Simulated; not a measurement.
# InGaP2: a line through a two-coordinate scan

Aim: follow the energy of InGaP2 (R3m, No. 160; 4 atoms in the cell) along one coordinate, lattice constant a (and b), with the other held at lattice constant c = 19.687 Å.

Program: an electronic-structure code. Level of theory: DFT PBEsol, scalar-relativistic, plane waves, PAW. These are calculated values, not measurements.

17 further runs of the same task are left out: 17 set aside as unsound or not needed.

## 1. The starting structure

The structure is trigonal, space group R3m (No. 160). The conventional cell has a = 3.999 Å, b = 3.999 Å, c = 19.687 Å, α = 90.00°, β = 90.00°, γ = 120.00°. In (site symmetry 3m) has 4 P at 2.50 to 2.54 Å as nearest neighbours. Ga (site symmetry 3m) is surrounded by 4 P at 2.35 to 2.42 Å. P (site symmetry 3m) is surrounded by 1 Ga at 2.35 Å and 3 In at 2.50 Å. P (site symmetry 3m) is surrounded by 3 Ga at 2.42 Å and 1 In at 2.54 Å.

Coordinates:

```xyz
4
Lattice="1.9996 1.1545 6.5624 -1.9996 1.1545 6.5624 0.0000 -2.3090 6.5624" Properties=species:S:1:pos:R:3 pbc="T T T"
In    0.0000    0.0000    9.8578
Ga    0.0000    0.0000    0.0012
P     0.0000    0.0000    2.3499
P     0.0000    0.0000   12.4003
```

It goes back to an entry of the Materials Project, which need not be the stable form.

It is the result of an earlier relaxation at this level (volume 22.72 Å³/atom; gap on the mesh: 0.66 eV).

## 2. The scan

The energy is mapped over the lattice constants a and c of the conventional cell.

- lattice constant a (and b): 7 values from 3.719 to 4.279 Å
- lattice constant c: 7 values from 18.703 to 20.672 Å

Nothing else is relaxed (fractional coordinates fixed). Energies count from the relaxed crystal. Points are written as (first, second).

## 3. Grid point (3.719 Å, 19.687 Å)

input.yaml

```yaml
crystal:
  lattice:
    - [1.85965, 1.073669428, 6.5624482721]
    - [-1.85965, 1.073669428, 6.5624482721]
    - [0.0, -2.1473388563, 6.562448272]
  atoms:
    - { symbol: In, position: [0.5007151805, 0.5007151805, 0.5007151805] }
    - { symbol: Ga, position: [6.29082e-05, 6.29082e-05, 6.29082e-05] }
    - { symbol: P, position: [0.1193607922, 0.1193607922, 0.1193607922] }
    - { symbol: P, position: [0.6298601191, 0.6298601191, 0.6298601191] }
basis:
  ecutwfc: 420
kpoints:
  mp_grid: { grid: [9, 9, 9] }
hamiltonian:
  xc: pbesol
  pseudopotentials: { kind: paw, paw: { folder: soft_1 } }
scf:
  occupations: { method: gaussian, width: 0.05 }
output:
  forces: true
  stress: true
  eigenvalues: true
  write_density: true
  write_potential: true
  elf: true
  volumetric_format: npy
```

Run with:

```bash
$ dft run input.yaml --threads 1 --pin off --max-ram 2048MiB --backend cpu --events-out ev --progress --plain --runs-dir out
```

Output:

```text
Warning: <dir> the record states the generating functional pbe (its physics header spells it `PBE`), which answers neither for hamiltonian.xc's functional nor for the pbesol family's — results may be inconsistent (PPs are generated against a specific XC)
Warning: <dir> the record states the generating functional pbe (its physics header spells it `PBE`), which answers neither for hamiltonian.xc's functional nor for the pbesol family's — results may be inconsistent (PPs are generated against a specific XC)
Warning: <dir> the record states the generating functional pbe (its physics header spells it `PBE`), which answers neither for hamiltonian.xc's functional nor for the pbesol family's — results may be inconsistent (PPs are generated against a specific XC)
Warning: RAYON_NUM_THREADS=1 ignored (pool sized by the plan → 1); use --threads N
basis.fft_grid_basis auto: the FFT boxes are laid along the combinations [[1, -1, 0], [0, 1, 0], [0, -1, 1]] of the cell's own vectors, 3.719, 6.905 and 3.719 Å long. The dense box has 25×48×25 points. Along the cell's own vectors, as sized, it would have 48×48×48, 3.69 times as many. Of the 6 symmetry operations that the crystal satisfies within crystal.symmetry.tolerance (time reversal apart; of a slab, those that keep its plane) the dense box along the cell's own vectors carries 6, and the one as laid loses 4 of those. basis.fft_grid_basis: typed keeps the cell's own vectors: state it where this run's energies or levels are differenced outside the engine with another run's, or held beside a run that keeps those vectors. Those combinations have planes normal to reciprocal vector 3, as the cell's own vectors have. Each planar average written beside output.write_density, output.write_potential has a row for each plane of the box: 25. The volumetric files lie along those combinations, not along the cell's own vectors: a cube or XSF file states them, and fields.json those of NumPy files.
Engine: dft, x86_64-unknown-linux-gnu
Pseudopotentials: kind: paw
Pseudopotential: In, paw, valence charge 13, recommended cutoff 420 eV (normal), <dir>
Pseudopotential: Ga, paw, valence charge 13, recommended cutoff 420 eV (normal), <dir>
Pseudopotential: P, paw, valence charge 5, recommended cutoff 420 eV (normal), <dir>
Functional definition: PBEsol
  exchange = pbesol_x
  correlation = pbesol_c
Crystal: 4 atoms, lattice volume = 78.617 Å³
Basis set: ecut = 420 eV, 1539 PW (Γ), FFT grids on a1−a2, a2, −a2+a3, exchange–correlation on 50×96×50 points (8 copies of the dense FFT grid, shifted against one another)
Bands: 22, of which v1, the nominal top of the filled ones, is band 18 counted from 1 (17 counted from 0)
Symmetry: 6 space group operations
Space group: R3m (ITA 160), of the structure as read, at distance tolerance 4.3e-5 Å
k-points: 85 of 729 (time reversal used)
Non-local potential: In, projectors of the file, l = 0: 2, l = 1: 2, l = 2: 2, l = 3: 1
Non-local potential: Ga, projectors of the file, l = 0: 2, l = 1: 2, l = 2: 3, l = 3: 1
Non-local potential: P, projectors of the file, l = 0: 2, l = 1: 2, l = 2: 1
PAW form: soft (Blöchl's): semilocal exchange-correlation on the pseudo side does not see the compensation charge
PAW frozen core: In, regenerated for the run's functional, and the local potential with it (the file was generated under x = pbe(κ = 0.804, μ = 0.2195149727645171), c = pbe(β = 0.06672455060314922))
PAW frozen core: Ga, regenerated for the run's functional, and the local potential with it (the file was generated under x = pbe(κ = 0.804, μ = 0.2195149727645171), c = pbe(β = 0.06672455060314922))
PAW frozen core: P, regenerated for the run's functional, and the local potential with it (the file was generated under x = pbe(κ = 0.804, μ = 0.2195149727645171), c = pbe(β = 0.06672455060314922))
PAW one-centre angular grid: In, 590 points (default); XC on 64 Gauss nodes
PAW one-centre angular grid: Ga, 590 points (default); XC on 64 Gauss nodes
PAW one-centre angular grid: P, 110 points (default); XC on 64 Gauss nodes
Initial density: superposition of atomic densities (chi_scale 0.1, normalization cell, long waves kept (reshape's long-wave potential 0.03 eV rms))
Initial wavefunctions: pseudopotential atomic-orbital guess
Functional: x = pbesol(κ = 0.804, μ = 0.12345679012345678), c = pbesol(β = 0.046)
SCF iter   1: F=—  HF=-10749.663678 eV  |F-HF|=—  |Δ(HF+E_count)|=         —  Δρ=4.44e-2  dr2=1.75e0  ethr=3.10e-3  ⟨swp⟩=7.8  Hψ=10731  notcnv=0
preconditioner: auto → Resta (q_TF=auto, 2.395 Å⁻¹)  ε∞=4.3  [insulator: Δε(μ)=1.485 eV  Ē_g=13.810 eV  σ=0.050 eV  W_gap=1.00  n_scr=22 (ndim 8)  ℏωp=25.1 eV  f_vac=0.000  D(μ)=0.00/eV (n_scr^D=0)  ε∞_Penn≈4.3]
SCF iter   2: F=—  HF=-10749.243269 eV  |F-HF|=—  |Δ(HF+E_count)|=   4.20e-1  Δρ=2.48e-2  dr2=4.27e-1  ethr=3.10e-3  ⟨swp⟩=3.3  Hψ=3593  notcnv=0
SCF iter   3: F=—  HF=-10749.165063 eV  |F-HF|=—  |Δ(HF+E_count)|=   7.82e-2  Δρ=5.34e-3  dr2=2.28e-2  ethr=1.18e-3  ⟨swp⟩=3.1  Hψ=3990  notcnv=0
SCF iter   4: F=—  HF=-10749.155139 eV  |F-HF|=—  |Δ(HF+E_count)|=   9.92e-3  Δρ=2.69e-3  dr2=6.19e-3  ethr=6.32e-5  ⟨swp⟩=2.7  Hψ=3861  notcnv=0
SCF iter   5: F=—  HF=-10749.153717 eV  |F-HF|=—  |Δ(HF+E_count)|=   1.42e-3  Δρ=8.51e-4  dr2=7.15e-4  ethr=1.72e-5  ⟨swp⟩=2.0  Hψ=3748  notcnv=0
SCF iter   6: F=—  HF=-10749.154182 eV  |F-HF|=—  |Δ(HF+E_count)|=   4.64e-4  Δρ=2.65e-4  dr2=4.99e-5  ethr=1.99e-6  ⟨swp⟩=3.0  Hψ=3550  notcnv=0
SCF iter   7: F=—  HF=-10749.154213 eV  |F-HF|=—  |Δ(HF+E_count)|=   3.13e-5  Δρ=3.73e-5  dr2=1.11e-6  ethr=1.39e-7  ⟨swp⟩=2.0  Hψ=2893  notcnv=0
SCF iter   8: F=-10749.154214 eV  HF=-10749.154214 eV  |F-HF|=6.96e-8  |Δ(HF+E_count)|=   9.26e-7  Δρ=9.42e-6  dr2=6.09e-8  ethr=2.78e-10  ⟨swp⟩=13.2  Hψ=17971  notcnv=0
SCF 1 converged in 8 iterations: F = -10749.154214 eV  dr2 = 6.09e-8
SCF converged after 8 iterations
Free energy (F): -10749.154214 eV
Harris-Foulkes:  -10749.154214 eV  (|F-HF|=6.96e-8)
Internal energy: -10749.154214 eV  (E = F + TS)
E sigma→0 (E₀):  -10749.154214 eV
Fermi energy:    9.649002 eV
--- Per-component energies (eV) ---
  E_band       = -57.726937
  E_kinetic    = 479.358510
  E_local      = -2844.944257  (includes V_loc(G=0)·N_el)
  E_nonlocal   = 303.196791
  E_hartree    = 1490.255810
  E_xc         = -353.502742
  E_vxc        = -273.878432  (∫ρ·V_xc dr)
  E_paw        = -7177.923874  (= ΣΔE_a)
  E_vpaw       = -701.968917  (= ΣTr[D̂ρ^β])
  E_aug_tail   = -0.000086  (compensation charges beyond the density's cutoff)
  E_ewald      = -2646.785440
  E_core_change = 1.191075  (= ΣΔE_core)
  E_smearing   = -0.000000  (= −TS)
  E_closure    = 0.000000  (closes the sum)
  Σ components = -10749.154214   (vs F -10749.154214, Δ=0.00e0)
--- Forces (eV/Å), atoms counted from 1 ---
  atom   1  In    -0.00000000    -0.00000000     1.42604363
  atom   2  Ga     0.00000000    -0.00000000     0.69748738
  atom   3  P      0.00000000     0.00000000    -1.39474469
  atom   4  P      0.00000000     0.00000000    -0.72881037
  max |Σ_I F_I| component: 2.41e-5 eV/Å
--- Stress (GPa, compression-positive) ---
       20.862491       0.000000       0.000000
        0.000000      20.862491       0.000000
        0.000000       0.000000       5.144314
  P = ⅓ Tr σ = 15.6231 GPa (156.231 kbar)
--- Band table (eV; the first three rows and the last of 85) ---
  k-point 0: bands = ["-6.0771", "-6.0043", "-6.0043", "-5.8815", "-5.8815", "-5.6678", "-5.6153", "-5.6153", "-5.3411", "-5.3411", "-4.2176", "-2.1803", "1.8463", "7.8736", "7.8736", "8.6050", "9.2536", "9.2536", "10.4103", "11.3234", "12.6419", "13.0173"]
  k-point 1: bands = ["-6.0811", "-6.0062", "-5.9975", "-5.8854", "-5.8805", "-5.7067", "-5.5983", "-5.5884", "-5.3538", "-5.3392", "-4.0343", "-2.0464", "1.9850", "6.8000", "7.6361", "8.0909", "8.4801", "8.9004", "10.9154", "11.9443", "12.7486", "13.3744"]
  k-point 2: bands = ["-6.0967", "-6.0086", "-5.9811", "-5.8945", "-5.8773", "-5.7793", "-5.5589", "-5.5362", "-5.3807", "-5.3299", "-3.5164", "-1.6666", "2.3267", "5.1343", "6.2763", "7.1428", "7.9179", "8.2044", "11.4831", "11.7508", "12.4508", "14.3733"]
  k-point 84: bands = ["-6.0777", "-6.0045", "-5.9963", "-5.8847", "-5.8793", "-5.7271", "-5.6006", "-5.5861", "-5.3543", "-5.3397", "-3.4574", "-3.0610", "4.3888", "4.7813", "6.9720", "7.7086", "8.0745", "8.7557", "11.8802", "12.8828", "13.0829", "13.7536"]
```

It took 6.6 s on 1 thread of AMD EPYC 9R45 (Zen 5), shared host; peak memory 0.49 GiB.

Axes a, b and c in the maps are those of this run's conventional cell (a, b, c = 3.719, 3.719, 19.687 Å).

Density in a lattice plane of the grid's cell (edges 3.72 and 19.69 Å, at 0.000 of the third edge), which holds In and Ga and P.

Ten even steps from ' ' (0.02 e/Å³) to '@' (50.91 e/Å³):
```
            
            
            
            
            
            
            
            
            
::          
            
            
            
            
            
            
            
            
            
@@          
```
Columns run along the first of these edges and rows up along the second, over one cell in 6 and 20 even steps from the bottom left corner. Atoms in the plane (fractional): In at (1.00, 0.50), Ga at (1.00, 0.00), P at (0.00, 0.12), P at (0.00, 0.63).

ELF in the same plane.

Ten even steps from '0' (0.01) to '9' (0.84):
```
237773
002320
012221
027872
004750
432223
097379
895159
222022
013531
327872
002420
014441
028982
003630
222222
495259
286168
541014
516761
```
Columns run along the first of these edges and rows up along the second, over one cell in 6 and 20 even steps from the bottom left corner. Atoms in the plane (fractional): In at (1.00, 0.50), Ga at (1.00, 0.00), P at (0.00, 0.12), P at (0.00, 0.63).

Both are smooth fields of the valence electrons: close to the nuclei they are not physical.

The highest ELF values outside the cores: 0.91 on the P–Ga line, 0.7 Å from P; 0.90 on the P–In line, 0.9 Å from P; 0.90 in the shell around P, 0.8 Å from P.

On the map this point reads 172 meV/atom.

## 4. The run at (3.813 Å, 19.687 Å)

Edit input.yaml of step 3 so:

```diff
@@ -2,5 +2,5 @@
   lattice:
-    - [1.85965, 1.073669428, 6.5624482721]
-    - [-1.85965, 1.073669428, 6.5624482721]
-    - [0.0, -2.1473388563, 6.562448272]
+    - [1.9063, 1.100602818, 6.5624482721]
+    - [-1.9063, 1.100602818, 6.5624482721]
+    - [0.0, -2.2012056364, 6.562448272]
   atoms:
@@ -23,5 +23 @@
   eigenvalues: true
-  write_density: true
-  write_potential: true
-  elf: true
-  volumetric_format: npy
```

Run with:

```bash
$ dft run input.yaml --threads 1 --pin off --max-ram 2048MiB --backend cpu --events-out ev --progress --plain --runs-dir out
```

Output, shortened:

```text
Warning: <dir> the record states the generating functional pbe (its physics header spells it `PBE`), which answers neither for hamiltonian.xc's functional nor for the pbesol family's — results may be inconsistent (PPs are generated against a specific XC)
[...]
Warning: RAYON_NUM_THREADS=1 ignored (pool sized by the plan → 1); use --threads N
[...]
Pseudopotentials: kind: paw
Pseudopotential: In, paw, valence charge 13, recommended cutoff 420 eV (normal), <dir>
Pseudopotential: Ga, paw, valence charge 13, recommended cutoff 420 eV (normal), <dir>
Pseudopotential: P, paw, valence charge 5, recommended cutoff 420 eV (normal), <dir>
Functional definition: PBEsol
[...]
Crystal: 4 atoms, lattice volume = 82.611 Å³
Basis set: ecut = 420 eV, 1617 PW (Γ), FFT grids on a1−a3, a2−a3, a3, exchange–correlation on 54×54×96 points (8 copies of the dense FFT grid, shifted against one another)
Bands: 22, of which v1, the nominal top of the filled ones, is band 18 counted from 1 (17 counted from 0)
Symmetry: 6 space group operations
Space group: R3m (ITA 160), of the structure as read, at distance tolerance 4.4e-5 Å
k-points: 85 of 729 (time reversal used)
[...]
SCF iter   1: F=—  HF=-10750.016337 eV  |F-HF|=—  |Δ(HF+E_count)|=         —  Δρ=4.20e-2  dr2=1.61e0  ethr=3.10e-3  ⟨swp⟩=7.2  Hψ=10273  notcnv=0
[...]
SCF iter   8: F=-10749.560185 eV  HF=-10749.560185 eV  |F-HF|=7.82e-8  |Δ(HF+E_count)|=   1.23e-6  Δρ=9.85e-6  dr2=7.66e-8  ethr=2.78e-10  ⟨swp⟩=9.4  Hψ=10727  notcnv=0
[...]
SCF converged after 8 iterations
Free energy (F): -10749.560185 eV
[...]
E sigma→0 (E₀):  -10749.560185 eV
Fermi energy:    8.964818 eV
[...]
--- Forces (eV/Å), atoms counted from 1 ---
  atom   1  In     0.00000000    -0.00000000     0.82207974
  atom   2  Ga     0.00000000    -0.00000000     0.38701278
  atom   3  P     -0.00000000     0.00000000    -0.79945867
  atom   4  P     -0.00000000     0.00000000    -0.40965941
[...]
--- Stress (GPa, compression-positive) ---
       12.101989       0.000000       0.000000
        0.000000      12.101989       0.000000
        0.000000       0.000000       2.941127
  P = ⅓ Tr σ = 9.0484 GPa (90.484 kbar)
--- Band table (eV; the first three rows and the last of 85) ---
[... band rows left out ...]
[...]
```

Wall time 5 s (1 thread of AMD EPYC 9R45 (Zen 5), shared host); peak memory 0.49 GiB.

That is 71 meV/atom from the zero.

## 5. The run at (3.906 Å, 19.687 Å)

Edit input.yaml of step 4 so:

```diff
@@ -2,5 +2,5 @@
   lattice:
-    - [1.9063, 1.100602818, 6.5624482721]
-    - [-1.9063, 1.100602818, 6.5624482721]
-    - [0.0, -2.2012056364, 6.562448272]
+    - [1.953, 1.1275650756, 6.5624482721]
+    - [-1.953, 1.1275650756, 6.5624482721]
+    - [0.0, -2.2551301516, 6.562448272]
   atoms:
```

Run with:

```bash
$ dft run input.yaml --threads 1 --pin off --max-ram 2048MiB --backend cpu --events-out ev --progress --plain --runs-dir out
```

Output, shortened:

```text
[...]
SCF converged after 8 iterations
Free energy (F): -10749.778151 eV
[...]
E sigma→0 (E₀):  -10749.778151 eV
Fermi energy:    8.172204 eV
[...]
--- Forces (eV/Å), atoms counted from 1 ---
  atom   1  In     0.00000000    -0.00000000     0.35489610
  atom   2  Ga     0.00000000    -0.00000000     0.16046122
  atom   3  P      0.00000000     0.00000000    -0.34271274
  atom   4  P      0.00000000     0.00000000    -0.17267794
[...]
--- Stress (GPa, compression-positive) ---
        5.262104       0.000000      -0.000000
        0.000000       5.262104       0.000000
       -0.000000       0.000000       1.259406
  P = ⅓ Tr σ = 3.9279 GPa (39.279 kbar)
--- Band table (eV; the first three rows and the last of 85) ---
  k-point 0: bands = ["-7.2082", "-7.1420", "-7.1420", "-7.0604", "-7.0604", "-6.7218", "-6.6575", "-6.6575", "-6.4673", "-6.4673", "-4.7953", "-2.8284", "1.0520", "6.4311", "6.4311", "7.4116", "7.7223", "7.7223", "8.6202", "9.5415", "11.2874", "11.4665"]
[...]
```

It took 5.8 s on 1 thread of AMD EPYC 9R45 (Zen 5), shared host; peak memory 0.47 GiB.

Energy on the map's scale: 16 meV/atom.

## 6. Variant: lower_state_search standard, ecutwfc left out

Edit input.yaml of step 5 so:

```diff
@@ -10,4 +10,2 @@
     - { symbol: P, position: [0.6298601191, 0.6298601191, 0.6298601191] }
-basis:
-  ecutwfc: 420
 kpoints:
@@ -19,5 +17,6 @@
   occupations: { method: gaussian, width: 0.05 }
+  lower_state_search: standard
 output:
   forces: true
+  eigenvalues: true
   stress: true
-  eigenvalues: true
```

Run with:

```bash
$ dft run input.yaml --threads 1 --pin off --max-ram 2048MiB --backend cpu --events-out ev --progress --plain --runs-dir out
```

Output, shortened:

```text
Warning: <dir> the record states the generating functional pbe (its physics header spells it `PBE`), which answers neither for hamiltonian.xc's functional nor for the pbesol family's — results may be inconsistent (PPs are generated against a specific XC)
[...]
Warning: RAYON_NUM_THREADS=1 ignored (pool sized by the plan → 1); use --threads N
[...]
Pseudopotentials: kind: paw
Pseudopotential: In, paw, valence charge 13, recommended cutoff 420 eV (normal), <dir>
Pseudopotential: Ga, paw, valence charge 13, recommended cutoff 420 eV (normal), <dir>
Pseudopotential: P, paw, valence charge 5, recommended cutoff 420 eV (normal), <dir>
Functional definition: PBEsol
[...]
Crystal: 4 atoms, lattice volume = 86.708 Å³
Basis set: ecut = 420 eV, 1737 PW (Γ), FFT grids on a1−a3, a2−a3, a3, exchange–correlation on 54×54×96 points (8 copies of the dense FFT grid, shifted against one another)
Bands: 22, of which v1, the nominal top of the filled ones, is band 18 counted from 1 (17 counted from 0)
Symmetry: 6 space group operations
Space group: R3m (ITA 160), of the structure as read, at distance tolerance 4.4e-5 Å
k-points: 85 of 729 (time reversal used)
[...]
SCF iter   1: F=—  HF=-10750.193216 eV  |F-HF|=—  |Δ(HF+E_count)|=         —  Δρ=4.00e-2  dr2=1.50e0  ethr=3.10e-3  ⟨swp⟩=7.1  Hψ=10233  notcnv=0
[...]
SCF iter   8: F=-10749.778151 eV  HF=-10749.778151 eV  |F-HF|=7.25e-8  |Δ(HF+E_count)|=   1.57e-6  Δρ=9.91e-6  dr2=9.28e-8  ethr=2.78e-10  ⟨swp⟩=9.2  Hψ=10627  notcnv=0
[...]
SCF converged after 8 iterations
Free energy (F): -10749.778151 eV
[...]
E sigma→0 (E₀):  -10749.778151 eV
Fermi energy:    8.172204 eV
[...]
--- Forces (eV/Å), atoms counted from 1 ---
  atom   1  In     0.00000000    -0.00000000     0.35489610
  atom   2  Ga     0.00000000    -0.00000000     0.16046122
  atom   3  P      0.00000000     0.00000000    -0.34271274
  atom   4  P      0.00000000     0.00000000    -0.17267794
[...]
--- Stress (GPa, compression-positive) ---
        5.262104       0.000000      -0.000000
        0.000000       5.262104       0.000000
       -0.000000       0.000000       1.259406
  P = ⅓ Tr σ = 3.9279 GPa (39.279 kbar)
--- Band table (eV; the first three rows and the last of 85) ---
[... band rows left out ...]
[...]
```

It took 6.2 s on 1 thread of AMD EPYC 9R45 (Zen 5), shared host; peak memory 0.45 GiB.

| run | ending | energy change | pressure (GPa) | gap (eV) | force (eV/Å) | cycles | time |
| --- | --- | --- | --- | --- | --- | --- | --- |
| step 5 | converged | 0 | 3.9 | 0.90 | 0.35 | 8 | 5.8 s |
| variant | converged | 0.0 meV/atom | 3.9 | 0.90 | 0.35 | 8 | 6.2 s |

The changed input (search for lower states) leaves the energy the same to the digits printed.

(Part 1 of 2 ends here.)
